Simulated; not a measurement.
## Molecular dynamics of Fe₄Se₄O₁₂F₃, charge +1

input.yaml

```yaml
accuracy: low
crystal:
  lattice:
    - [5.101674, 0.0, 0.0]
    - [0.0, 5.328042, 0.0]
    - [-3.447165, 0.0, 12.164098]
  atoms:
    - { symbol: Fe, position: [0.62783506, 0.24181315, 0.07496179], spin: 2.5 }
    - { symbol: Fe, position: [0.64827116, 0.2910531, 0.58867869], spin: 2.5 }
    - { symbol: Fe, position: [0.314146, 0.76179238, 0.91604984], spin: 2.5 }
    - { symbol: Fe, position: [0.44807535, 0.67926322, 0.41029615], spin: 2.5 }
    - { symbol: Se, position: [0.86674265, 0.32970252, 0.3454995] }
    - { symbol: Se, position: [0.73888985, 0.18577055, 0.83555954] }
    - { symbol: Se, position: [0.19236373, 0.65028183, 0.66847518] }
    - { symbol: Se, position: [0.19904489, 0.86349099, 0.15600097] }
    - { symbol: O, position: [0.00615684, 0.6205422, 0.35053673] }
    - { symbol: O, position: [-0.04059396, 0.88928204, 0.86183159] }
    - { symbol: O, position: [0.98553228, 0.39527889, 0.69525967] }
    - { symbol: O, position: [1.04538716, 0.15650739, 0.13025871] }
    - { symbol: O, position: [0.68629802, 0.40799135, 0.44109554] }
    - { symbol: O, position: [0.55051714, 0.070437, 0.91319714] }
    - { symbol: O, position: [0.33653242, 0.52006939, 0.55614717] }
    - { symbol: O, position: [0.45055013, 0.91324896, 0.08628533] }
    - { symbol: O, position: [0.62634568, 0.3736064, 0.21328056] }
    - { symbol: O, position: [0.54528288, 0.10990474, 0.70608506] }
    - { symbol: O, position: [0.4413182, 0.62335475, 0.78532884] }
    - { symbol: O, position: [0.34493529, 0.90449936, 0.30198417] }
    - { symbol: F, position: [0.74257443, 0.53827284, 0.00952883] }
    - { symbol: F, position: [0.64502525, 0.92016179, 0.51419815] }
    - { symbol: F, position: [0.27091426, 0.44455665, 0.95749647] }
magnetization:
  spin_polarized: true
total_charge: 1
basis:
  ecutwfc: 420.0
kpoints:
  mp_grid: { grid: [2, 2, 1] }
hamiltonian:
  xc: pbe
  dispersion: d3bj
scf:
  occupations: { method: fermi_dirac, width: 0.05 }
  lower_state_search: "off"
md:
  timestep: 1
  n_steps: 160
  ensemble: nvt_langevin
  temperature: 2400.0
  initial_velocities: maxwell_boltzmann
  seed: 688304
  friction: 0.01
```

Run as:

```bash
$ dft run input.yaml --threads 2 --pin off --max-ram 5120MiB --backend cpu --events-out ev --progress --plain --runs-dir out
```

It goes on from the last frame of an earlier run, with new velocities.

Output, in part (warnings, step lines):

```
WARN: dispersion: an atom stands within reach of a switch of its C6 between two reference coordination numbers of its element: through that C6 alone, e_disp changes by 0.025 eV or more while the distances to its neighbours run over a stretch of 0.05 Å that contains this geometry (sites counted from …
md step     0: t =     0.00 fs  T =  2295.7 K  F+E_penalty+E_count = -49027.43200962 eV  E_kin = 6.824928 eV  (33 SCF iters)
[... lines left out ...]
```

The steps, from the saved trajectory:

```tsv
time (fs)	T (K)	potential energy less start (eV)
0	2296	0.000
5	2011	1.049
10	1583	2.366
15	1389	2.462
20	1494	1.981
25	1699	2.229
30	1336	2.743
35	1536	2.453
40	1935	2.149
45	1894	2.731
50	1691	3.081
55	1790	3.042
60	1607	3.038
65	1489	3.414
70	1534	3.662
75	1766	3.906
80	1705	3.699
85	1691	3.015
90	1801	2.441
95	1595	2.651
100	1632	2.885
105	1699	2.678
110	1835	2.897
115	1944	3.600
120	1718	4.214
125	1632	4.245
130	1918	3.947
135	1934	4.110
140	1814	4.740
145	1680	5.276
150	1625	5.621
155	1668	5.182
160	1893	4.393
```

All steps were run. The mean temperature of the second half is 27 % below the set value. A run of 0.16 ps of so small a system gives no equilibrium averages. No Hubbard correction was used and the magnetic state wasn't searched. Limits of this set-up: coarse k mesh, a small cell, in which the defect meets its images, a typed lattice constant that wasn't relaxed here, low accuracy level, charged cell in a uniform background, uncorrected.

Mean squared displacements from the first frame to the last, about the centre of mass: Fe 0.29 Å², Se 0.15 Å², O 0.96 Å², F 0.38 Å².

Last frame:

```xyz
23
Lattice="5.1017 0.0000 0.0000 0.0000 5.3280 0.0000 -3.4472 0.0000 12.1641" Properties=species:S:1:pos:R:3
Fe 3.342 1.213 1.226
Fe 1.655 1.256 6.758
Fe -1.594 3.914 11.007
Fe 0.394 3.962 5.275
Se 2.928 1.843 4.312
Se 0.903 0.649 10.163
Se -1.188 2.933 7.845
Se 0.745 4.398 2.183
O -1.636 3.232 5.034
O -3.054 4.580 10.154
O 3.297 1.348 6.977
O 4.581 -0.302 1.213
O 1.163 2.204 4.792
O -0.598 0.196 11.389
O 0.679 3.163 7.306
O 2.282 5.015 1.884
O 2.816 2.498 2.702
O 0.330 0.360 8.614
O -1.589 2.344 9.381
O 0.463 5.252 3.751
F 3.525 2.990 -0.243
F 1.872 4.942 5.743
F -2.386 2.638 11.948
```

Run time: 37 min on 2 threads of Intel(R) Xeon(R) Platinum 8488C (Sapphire Rapids), on a shared host, peak memory 1.1 GiB.
